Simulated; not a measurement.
# TiMo: what a guessed cell relaxes into, part 3 of 3

Where does this trial cell of TiMo go when cell and atoms are let free?

DFT PBE, scalar-relativistic, plane waves, PAW.

## (4) Spin check on a coarse mesh

The input, input.yaml:

```yaml
crystal:
  lattice:
    - [0.0, 2.5929292903, 2.5929292903]
    - [2.5929292903, 0.0, 2.5929292903]
    - [2.5929292903, 2.5929292903, 0.0]
  atoms:
    - { symbol: Ti, position: [0.0, 0.0, 0.0], spin: 1.0 }
    - { symbol: Mo, position: [0.5, 0.5, 0.5], spin: 1.0 }
basis:
  ecutwfc: 420
kpoints:
  mp_grid: { grid: [6, 6, 6] }
hamiltonian:
  xc: pbe
scf:
  occupations: { method: gaussian, width: 0.1 }
  lower_state_search: "off"
output:
  forces: true
  stress: true
  eigenvalues: true
  populations: true
magnetization:
  spin_polarized: true
```

Command:

```
$ dft run input.yaml --threads 1 --pin off --max-ram 2048MiB --backend cpu --events-out ev --progress --plain --runs-dir out
```

The program printed, shortened:

```text
[...]
SCF converged after 16 iterations
Magnetization: -0.0000 μB (13.0000 up, 13.0000 down)
Absolute magnetization: 0.0000 μB (∫|ρ↑−ρ↓|, with the PAW one-centre terms)
Spin contamination: 0.0000 ħ² per cell (⟨S²⟩ above its minimum at these occupations)
Per-site moments (μB) at R_I (Å): [(3.927219745307153e-6, 1.06958333224875), (-7.019936806477953e-6, 1.06958333224875)]
Free energy (F): -7454.039052 eV
[...]
  P = ⅓ Tr σ = 0.0631 GPa (0.631 kbar)
--- Band table (eV; the first three rows and the last of 32) ---
  k-point 0 ↑: bands = ["-44.7141", "-40.8247", "-18.9139", "-18.9139", "-18.9139", "-17.0148", "-17.0148", "-17.0148", "9.6351", "12.9825", "12.9825", "13.1929", "13.1929", "13.1929", "19.7287", "19.7287", "19.7287", "21.4744"]
[...]
--- Löwdin populations: 2 sites ---
  site symbol       q [e]    m [muB]
     0     Ti     11.5646     0.0000
     1     Mo     14.2943    -0.0000
  spilling = 0.005429 (of n_electrons = 26.000000)
```

It took 3 s on 1 thread of Arm Neoverse V1, shared host; peak memory 0.29 GiB.

Site by site:

```
atom  Löwdin electrons
 Ti1             11.56
 Mo2             14.29
```

The same cell is solved with trial moments on Mo and Ti. The largest site moment that stays is 0.00 μB and the cell's total 0.00 μB. The workflow keeps spin only above 0.25 μB on a site, so the next run goes without spin.

## (5) Full relaxation

The end of the coarse run is made exact in the group found at a tolerance of 0.06 Å and reduced to its primitive cell.

The input, input.yaml:

```yaml
crystal:
  lattice:
    - [0.0, 2.5929292903, 2.5929292903]
    - [2.5929292903, 0.0, 2.5929292903]
    - [2.5929292903, 2.5929292903, 0.0]
  atoms:
    - { symbol: Ti, position: [0.0, 0.0, 0.0] }
    - { symbol: Mo, position: [0.5, 0.5, 0.5] }
basis:
  ecutwfc: 420
kpoints:
  mp_grid: { grid: [18, 18, 18] }
hamiltonian:
  xc: pbe
scf:
  occupations: { method: gaussian, width: 0.1 }
output:
  forces: true
  stress: true
  eigenvalues: true
  write_density: true
  write_potential: true
  elf: true
  volumetric_format: npy
relax:
  adjacent_minimum: "off"
  f_tol: 0.01
  max_steps: 80
  cell: { stress_tol: 0.05 }
```

Command:

```
$ dft run input.yaml --threads 1 --pin off --max-ram 2048MiB --backend cpu --events-out ev --progress --plain --runs-dir out
```

The program printed:

```text
Warning: RAYON_NUM_THREADS=1 ignored (pool sized by the plan → 1); use --threads N
[... 9 set-up lines as earlier in the session ...]
Crystal: 2 atoms, lattice volume = 34.866 Å³
Basis set: ecut = 420 eV, 701 PW (Γ), exchange–correlation on 50×50×50 points (8 copies of the dense FFT grid, shifted against one another)
Bands: 17, of which v1, the nominal top of the filled ones, is band 13 counted from 1 (12 counted from 0)
[... 1 set-up line as earlier in the session ...]
Space group: Fm-3m (ITA 225), of the structure as read, at distance tolerance 3.3e-5 Å
k-points: 195 of 5832
[... 8 set-up lines as earlier in the session ...]
SCF iter   1: F=—  HF=-7454.031501 eV  |F-HF|=—  |Δ(HF+E_count)|=         —  Δρ=5.80e-3  dr2=7.63e-3  ethr=1.77e-3  ⟨swp⟩=4.7  Hψ=13771  notcnv=0
preconditioner: auto → Kerker (q_TF=auto, 2.598 Å⁻¹)  [metal: Δε(μ)=0.004 eV  Ē_g=3.657 eV  σ=0.100 eV  W_gap=0.03  n_scr=14 (ndim 8)  ℏωp=19.9 eV  f_vac=0.000  D(μ)=2.43/eV (n_scr^D=26)]
SCF iter   2: F=—  HF=-7454.031388 eV  |F-HF|=—  |Δ(HF+E_count)|=   1.13e-4  Δρ=3.30e-3  dr2=2.47e-3  ethr=2.93e-5  ⟨swp⟩=1.9  Hψ=5273  notcnv=0
SCF iter   3: F=—  HF=-7454.030955 eV  |F-HF|=—  |Δ(HF+E_count)|=   4.33e-4  Δρ=3.95e-4  dr2=5.46e-5  ethr=9.48e-6  ⟨swp⟩=2.0  Hψ=4214  notcnv=0
SCF iter   4: F=—  HF=-7454.030954 eV  |F-HF|=—  |Δ(HF+E_count)|=   1.69e-6  Δρ=1.15e-4  dr2=4.31e-6  ethr=2.10e-7  ⟨swp⟩=2.1  Hψ=4035  notcnv=0
SCF iter   5: F=—  HF=-7454.030953 eV  |F-HF|=—  |Δ(HF+E_count)|=   2.40e-7  Δρ=3.32e-5  dr2=3.03e-7  ethr=1.66e-8  ⟨swp⟩=2.3  Hψ=4184  notcnv=0
SCF iter   6: F=-7454.030953 eV  HF=-7454.030953 eV  |F-HF|=9.68e-9  |Δ(HF+E_count)|=   4.44e-8  Δρ=7.42e-6  dr2=1.97e-8  ethr=3.85e-10  ⟨swp⟩=7.4  Hψ=18335  notcnv=0
SCF 1 converged in 6 iterations: F = -7454.030953 eV  dr2 = 1.97e-8
relax step   1: F+E_penalty+E_count = -7454.03095331 eV  Δ(F+E_penalty+E_count) = +0.000e0 eV  max|allowed force component| = 2.136e-29 eV/Å  Δτ_max = 0.0000 Å  P = +0.316 GPa  Ω = 34.866 Å³  (6 SCF iters, dr2 threshold 1.00e-7 eV, accepted)
Crystal: 2 atoms, lattice volume = 34.983 Å³
[... 2 set-up lines as earlier in the session ...]
iter 1 solved again at ethr=8.38e-7 eV; its pass at ethr=3.10e-3 eV (dr2=2.18e-4 eV) is discarded
SCF iter   1: F=—  HF=-7454.031014 eV  |F-HF|=—  |Δ(HF+E_count)|=         —  Δρ=5.86e-4  dr2=2.08e-4  ethr=8.38e-7  ⟨swp⟩=2.0  Hψ=18391  notcnv=0
preconditioner: auto → Kerker (q_TF=auto, 2.597 Å⁻¹)  [metal: Δε(μ)=0.011 eV  Ē_g=3.656 eV  σ=0.100 eV  W_gap=0.06  n_scr=14 (ndim 8)  ℏωp=19.9 eV  f_vac=0.000  D(μ)=2.44/eV (n_scr^D=26)]
SCF iter   2: F=—  HF=-7454.031001 eV  |F-HF|=—  |Δ(HF+E_count)|=   1.36e-5  Δρ=2.71e-4  dr2=4.67e-5  ethr=8.00e-7  ⟨swp⟩=1.0  Hψ=3318  notcnv=0
SCF iter   3: F=—  HF=-7454.031000 eV  |F-HF|=—  |Δ(HF+E_count)|=   8.21e-7  Δρ=3.08e-5  dr2=3.46e-7  ethr=1.80e-7  ⟨swp⟩=1.9  Hψ=3814  notcnv=0
iter 4 did not close the SCF: its close was put off for the readings that it lacked (scf_convergence_deferred on its scf_iter line)
SCF iter   4: F=-7454.031000 eV  HF=-7454.031000 eV  |F-HF|=9.83e-10  |Δ(HF+E_count)|=   5.07e-9  Δρ=6.08e-6  dr2=7.68e-9  ethr=1.33e-9  ⟨swp⟩=2.2  Hψ=4440  notcnv=0
iter 5 did not close the SCF: its close was put off for the readings that it lacked (scf_convergence_deferred on its scf_iter line)
SCF iter   5: F=-7454.031000 eV  HF=-7454.031000 eV  |F-HF|=2.44e-10  |Δ(HF+E_count)|=  8.18e-10  Δρ=1.53e-6  dr2=7.88e-10  ethr=2.95e-11  ⟨swp⟩=2.0  Hψ=4979  notcnv=0
SCF iter   6: F=-7454.031000 eV  HF=-7454.031000 eV  |F-HF|=5.46e-12  |Δ(HF+E_count)|=  1.31e-10  Δρ=2.58e-7  dr2=2.34e-11  ethr=3.03e-12  ⟨swp⟩=4.1  Hψ=14872  notcnv=0
SCF 2 converged in 6 iterations: F = -7454.031000 eV  dr2 = 2.34e-11
relax step   2: F+E_penalty+E_count = -7454.03099981 eV  Δ(F+E_penalty+E_count) = -4.650e-5 eV  max|allowed force component| = 2.150e-29 eV/Å  Δτ_max = 0.0000 Å  P = -0.123 GPa  Ω = 34.983 Å³  energy of the carried Pulay correction = -2.348e-5 eV  (6 SCF iters, dr2 threshold 2.00e-7 eV, accepted)
Crystal: 2 atoms, lattice volume = 34.950 Å³
iter 1 solved again at ethr=6.67e-8 eV; its pass at ethr=3.10e-3 eV (dr2=1.73e-5 eV) is discarded
SCF iter   1: F=—  HF=-7454.031014 eV  |F-HF|=—  |Δ(HF+E_count)|=         —  Δρ=1.65e-4  dr2=1.66e-5  ethr=6.67e-8  ⟨swp⟩=2.0  Hψ=18380  notcnv=0
preconditioner: auto → Kerker (q_TF=auto, 2.597 Å⁻¹)  [metal: Δε(μ)=0.012 eV  Ē_g=3.657 eV  σ=0.100 eV  W_gap=0.07  n_scr=14 (ndim 8)  ℏωp=19.9 eV  f_vac=0.000  D(μ)=2.44/eV (n_scr^D=26)]
SCF iter   2: F=—  HF=-7454.031019 eV  |F-HF|=—  |Δ(HF+E_count)|=   5.09e-6  Δρ=7.65e-5  dr2=3.72e-6  ethr=6.37e-8  ⟨swp⟩=1.0  Hψ=3318  notcnv=0
iter 3 did not close the SCF: its close was put off for the readings that it lacked (scf_convergence_deferred on its scf_iter line)
SCF iter   3: F=-7454.031019 eV  HF=-7454.031019 eV  |F-HF|=1.36e-8  |Δ(HF+E_count)|=   3.58e-7  Δρ=8.67e-6  dr2=2.78e-8  ethr=1.43e-8  ⟨swp⟩=1.9  Hψ=3816  notcnv=0
iter 4 did not close the SCF: its close was put off for the readings that it lacked (scf_convergence_deferred on its scf_iter line)
SCF iter   4: F=-7454.031019 eV  HF=-7454.031019 eV  |F-HF|=7.46e-11  |Δ(HF+E_count)|=  2.67e-10  Δρ=1.71e-6  dr2=5.99e-10  ethr=1.07e-10  ⟨swp⟩=2.2  Hψ=4428  notcnv=0
iter 5 did not close the SCF: its close was put off for the readings that it lacked (scf_convergence_deferred on its scf_iter line)
SCF iter   5: F=-7454.031019 eV  HF=-7454.031019 eV  |F-HF|=2.00e-11  |Δ(HF+E_count)|=  6.91e-11  Δρ=4.30e-7  dr2=6.18e-11  ethr=2.30e-12  ⟨swp⟩=2.0  Hψ=4976  notcnv=0
SCF iter   6: F=-7454.031019 eV  HF=-7454.031019 eV  |F-HF|=1.82e-12  |Δ(HF+E_count)|=  9.09e-12  Δρ=7.41e-8  dr2=1.99e-12  ethr=1.00e-12  ⟨swp⟩=3.9  Hψ=13120  notcnv=0
SCF 3 converged in 6 iterations: F = -7454.031019 eV  dr2 = 1.99e-12
relax step   3: F+E_penalty+E_count = -7454.03101907 eV  Δ(F+E_penalty+E_count) = -1.926e-5 eV  max|allowed force component| = 3.918e-29 eV/Å  Δτ_max = 0.0000 Å  P = -0.000 GPa  Ω = 34.950 Å³  energy of the carried Pulay correction = -1.689e-5 eV  (6 SCF iters, accepted)
[... 1 set-up line as earlier in the session ...]
iter 1 solved again at ethr=1.34e-8 eV; its pass at ethr=3.10e-3 eV (dr2=3.49e-6 eV) is discarded
SCF iter   1: F=—  HF=-7454.031029 eV  |F-HF|=—  |Δ(HF+E_count)|=         —  Δρ=4.07e-6  dr2=8.55e-10  ethr=1.34e-8  ⟨swp⟩=3.2  Hψ=24129  notcnv=0
preconditioner: auto → Kerker (q_TF=auto, 2.597 Å⁻¹)  [metal: Δε(μ)=0.013 eV  Ē_g=3.658 eV  σ=0.100 eV  W_gap=0.07  n_scr=14 (ndim 8)  ℏωp=19.9 eV  f_vac=0.000  D(μ)=2.44/eV (n_scr^D=26)]
SCF iter   2: F=—  HF=-7454.031035 eV  |F-HF|=—  |Δ(HF+E_count)|=   6.08e-6  Δρ=2.09e-6  dr2=2.34e-10  ethr=3.29e-12  ⟨swp⟩=2.7  Hψ=6190  notcnv=0
iter 3 did not close the SCF: its close was put off for the readings that it lacked (scf_convergence_deferred on its scf_iter line)
SCF iter   3: F=-7454.031035 eV  HF=-7454.031035 eV  |F-HF|=1.82e-12  |Δ(HF+E_count)|=  1.32e-10  Δρ=3.42e-7  dr2=7.48e-12  ethr=1.00e-12  ⟨swp⟩=2.3  Hψ=5641  notcnv=0
iter 4 did not close the SCF: its close was put off for the readings that it lacked (scf_convergence_deferred on its scf_iter line)
SCF iter   4: F=-7454.031035 eV  HF=-7454.031035 eV  |F-HF|=1.82e-12  |Δ(HF+E_count)|=  6.37e-12  Δρ=5.82e-8  dr2=1.16e-12  ethr=1.00e-12  ⟨swp⟩=1.0  Hψ=3315  notcnv=0
iter 5 did not close the SCF: its close was put off for the readings that it lacked (scf_convergence_deferred on its scf_iter line)
SCF iter   5: F=-7454.031035 eV  HF=-7454.031035 eV  |F-HF|=2.73e-12  |Δ(HF+E_count)|=    0.00e0  Δρ=1.15e-8  dr2=4.70e-14  ethr=1.00e-12  ⟨swp⟩=1.0  Hψ=3315  notcnv=0
iter 6 did not close the SCF: its close was put off for the readings that it lacked (scf_convergence_deferred on its scf_iter line)
SCF iter   6: F=-7454.031035 eV  HF=-7454.031035 eV  |F-HF|=2.73e-12  |Δ(HF+E_count)|=  9.09e-13  Δρ=1.03e-9  dr2=2.29e-16  ethr=1.00e-12  ⟨swp⟩=1.0  Hψ=3315  notcnv=0
SCF iter   7: F=-7454.031035 eV  HF=-7454.031035 eV  |F-HF|=9.09e-13  |Δ(HF+E_count)|=  9.09e-13  Δρ=2.53e-10  dr2=1.93e-17  ethr=1.00e-12  ⟨swp⟩=1.9  Hψ=7632  notcnv=0
SCF 4 converged in 7 iterations: F = -7454.031035 eV  dr2 = 1.93e-17
relax step   4: F+E_penalty+E_count = -7454.03103530 eV  Δ(F+E_penalty+E_count) = -1.623e-5 eV  max|allowed force component| = 1.415e-28 eV/Å  Δτ_max = 0.0000 Å  P = -0.001 GPa  Ω = 34.950 Å³  stress off target by 9.50e-4 GPa  SCF on the basis re-selected at this cell (its energy is not comparable with the rows above)  (7 SCF iters)
basis re-selected at this cell: Δ(F+E_penalty+E_count) = -1.623e-5 eV, ΔP = -0.000 GPa vs the last step (what re-selecting the basis moved, of the pressure what is left beyond the Pulay correction that the steps carried, after the strain that the cell walked since its last selection, with what the two solves' SCF thresholds leave and, on support functions, any second-order correction that the steps lacked; it is no measure of the basis error at this ecutwfc). This SCF's stress stands 9.50e-4 GPa from its target on what of the cell is left free (relax.cell.stress_tol is 5.00e-2 GPa) and its largest allowed force component is 1.41e-28 eV/Å (relax.f_tol is 1.00e-2 eV/Å): within both
SCF converged after 7 iterations
Free energy (F): -7454.031035 eV
Harris-Foulkes:  -7454.031035 eV  (|F-HF|=9.09e-13)
Internal energy: -7454.018845 eV  (E = F + TS)
E sigma→0 (E₀):  -7454.024940 eV
Entropy (-TS):   -0.012190 eV (-6.095 meV/atom)
Fermi energy:    15.542815 eV
--- Per-component energies (eV) ---
  E_band       = -251.732252
  E_kinetic    = 716.597259
  E_local      = -1792.530515  (includes V_loc(G=0)·N_el)
  E_nonlocal   = 154.830990
  E_hartree    = 668.531969
  E_xc         = -280.366777
  E_vxc        = -350.180156  (∫ρ·V_xc dr)
  E_paw        = -4250.635256  (= ΣΔE_a)
  E_vpaw       = -317.513940  (= ΣTr[D̂ρ^β])
  E_aug_tail   = 0.000171  (compensation charges beyond the density's cutoff)
  E_ewald      = -2670.446686
  E_smearing   = -0.012190  (= −TS)
  E_closure    = 0.000000  (closes the sum)
  Σ components = -7454.031035   (vs F -7454.031035, Δ=0.00e0)
--- Forces (eV/Å), atoms counted from 1 ---
  atom   1  Ti    -0.00000000     0.00000000     0.00000000
  atom   2  Mo     0.00000000    -0.00000000    -0.00000000
  max |Σ_I F_I| component: 2.56e-28 eV/Å
--- Stress (GPa, compression-positive) ---
       -0.000950      -0.000000      -0.000000
       -0.000000      -0.000950      -0.000000
       -0.000000      -0.000000      -0.000950
  P = ⅓ Tr σ = -0.0010 GPa (-0.010 kbar)
--- Band table (eV; the first three rows and the last of 195) ---
  k-point 0: bands = ["-44.7871", "-40.8705", "-18.9819", "-18.9819", "-18.9819", "-17.0624", "-17.0624", "-17.0624", "9.5953", "12.9385", "12.9385", "13.1511", "13.1511", "13.1511", "19.6670", "19.6670", "19.6670"]
  k-point 1: bands = ["-44.7865", "-40.8709", "-18.9815", "-18.9798", "-18.9798", "-17.0677", "-17.0664", "-17.0664", "9.6631", "12.9769", "12.9769", "13.1415", "13.1939", "13.1939", "19.6087", "19.6256", "19.6256"]
  k-point 2: bands = ["-44.7848", "-40.8722", "-18.9806", "-18.9736", "-18.9736", "-17.0831", "-17.0778", "-17.0778", "9.8636", "13.0900", "13.0900", "13.1177", "13.3229", "13.3229", "19.4412", "19.5011", "19.5011"]
  k-point 194: bands = ["-44.7637", "-40.8817", "-19.1609", "-19.1378", "-18.9282", "-17.2016", "-16.9934", "-16.9841", "12.6979", "13.2854", "13.4622", "14.3785", "15.4481", "16.9027", "16.9705", "17.7747", "18.5387"]
--- Relaxed structure (3 steps of the walk, 3 accepted, 1 SCFs on fresh bases) ---
  F+E_penalty+E_count = -7454.03103530 eV   max|allowed force component| = 1.415e-28 eV/Å   (the final SCF, on the basis selected at the relaxed cell)
  cell:  # Å, volume = 34.9501 Å³
    - [1.273843008223897e-35, 2.5950120996368136, 2.5950120996368136]
    - [2.5950120996368136, 1.9107645123358456e-35, 2.5950120996368136]
    - [2.5950120996368136, 2.5950120996368136, -7.006136545231436e-35]
  atoms:
    - { symbol: Ti, position: [6.286399090389518e-37, -5.802829929632275e-37, -6.769968251174908e-37] }
    - { symbol: Mo, position: [0.49999999999999994, 0.49999999999999994, 0.49999999999999994] }
```

Wall time 31 s (1 thread of Arm Neoverse V1, shared host); peak memory 0.41 GiB.

Step by step:

```csv
step,E - E(step 1) (eV/cell),largest force component (eV/Å),pressure (GPa),volume (Å³)
1,0.0000,0.0000,0.32,34.87
2,0.0000,0.0000,-0.12,34.98
3,-0.0001,0.0000,0.00,34.95
4,-0.0001,0.0000,0.00,34.95
```

Step 1 is the start. Step 4 repeats the geometry before it on a plane-wave basis chosen anew for that cell, so its energy need not be comparable with the rows above.

Lengths and angles in the start's conventional setting:

|  | before | after | change |
| --- | --- | --- | --- |
| a (Å) | 5.186 | 5.190 | +0.1 % |
| b (Å) | 5.186 | 5.190 | +0.1 % |
| c (Å) | 5.186 | 5.190 | +0.1 % |
| volume (Å³/atom) | 17.43 | 17.48 | +0.2 % |
| shortest distance (Å) | 2.593 | 2.595 | +0.1 % |
| space group (0.01 Å) | Fm-3m | Fm-3m | same |

The run keeps the 48 symmetry operations of the start, so it could not have lowered the symmetry.

The maps below are laid out on this run's own conventional cell (a, b, c = 5.190, 5.190, 5.190 Å).

Density in a lattice plane of the grid's cell (edges 5.19 and 5.19 Å, at 0.000 of the third edge), which holds Ti and Mo.

Ten even steps from '0' (0.18 e/Å³) to '9' (10.27 e/Å³):
```
875200001245654210000257
442000000124442100000024
100000000001110000000001
000000000000000000000000
000000000000000000000000
000000000000000000000000
110000000000110000000001
442100000024442000000124
654210000257875200001245
665310000269996200001356
654210000257875200001245
442100000024442000000124
110000000001100000000001
000000000000000000000000
000000000000000000000000
000000000000000000000000
110000000001110000000000
442000000124442100000024
875200001245654210000257
996200001356665310000269
```
Columns run along the first of these edges and rows up along the second, over one cell in 24 and 20 even steps from the bottom left corner. Atoms in the plane (fractional): Ti at (0.00, 0.00), Ti at (0.50, 0.50), Mo at (0.00, 0.50), Mo at (0.50, 1.00).

ELF in the same plane.

Ten even steps from ' ' (0.00) to '@' (0.75):
```
--==####==::--==**@@@@%%**%%@@@@**==--::==####==
%%%%##==::::----==**%%@@@@@@%%**==----::::==##%%
**++--..::--==--::--**%%@@%%**--::--==--....--++
--::::::--++++==----==++**++==----==++++--::::::
====----==++**++==----======----==++**++==----==
**++==----==++++--::::::--::::::--++++==----==++
@@%%**--::--==--::..--++**++--....--==--::--**%%
@@@@%%**==----::::==##%%%%%%##==::::----==**%%@@
**%%@@@@**==--::==####==--==####==::--==**@@@@%%
--**@@@@%%++==--++%%##..  ..##%%++--==++%%@@@@**
**%%@@@@**==--::==####==--==####==::--==**@@@@%%
@@@@%%**==----::::==##%%%%%%##==::::----==**%%@@
@@%%**--::--==--....--++**++--..::--==--::--**%%
**++==----==++++--::::::--::::::--++++==----==++
====----==++**++==----======----==++**++==----==
--::::::--++++==----==++**++==----==++++--::::::
**++--....--==--::--**%%@@%%**--::--==--::..--++
%%%%##==::::----==**%%@@@@@@%%**==----::::==##%%
--==####==::--==**@@@@%%**%%@@@@**==--::==####==
  ..##%%++--==++%%@@@@**--**@@@@%%++==--++%%##..
```
Columns run along the first of these edges and rows up along the second, over one cell in 24 and 20 even steps from the bottom left corner. Atoms in the plane (fractional): Ti at (0.00, 0.00), Ti at (0.50, 0.50), Mo at (0.00, 0.50), Mo at (0.50, 1.00).

Both are smooth fields of the valence electrons: close to the nuclei they are not physical.

Outside the cores ELF peaks at 0.49 between the atoms, 1.7 Å from Ti.

## (6) What came out

What follows sums up all 3 parts. Changes of volume or cell count from the first structure of part 1.

```
                              quantity                                                                      value
symmetry at the end (tolerance 0.05 Å)                                                space group Fm-3m (No. 225)
                     conventional cell  a = 5.190 Å, b = 5.190 Å, c = 5.190 Å, α = 90.00°, β = 90.00°, γ = 90.00°
                                volume                                                              17.48 Å³/atom
              energy over the elements                                                              +0.83 eV/atom
                       gap on the mesh                                                               none (metal)
```

**Reading.** The space group Fm-3m (No. 225) is kept, and the volume per atom grows by 33.3 % from the first guess. With a positive formation energy it can't be a ground state. No finished test with a distortion of lower symmetry is shown, so the end may be a saddle point. Other magnetic orders were not searched.
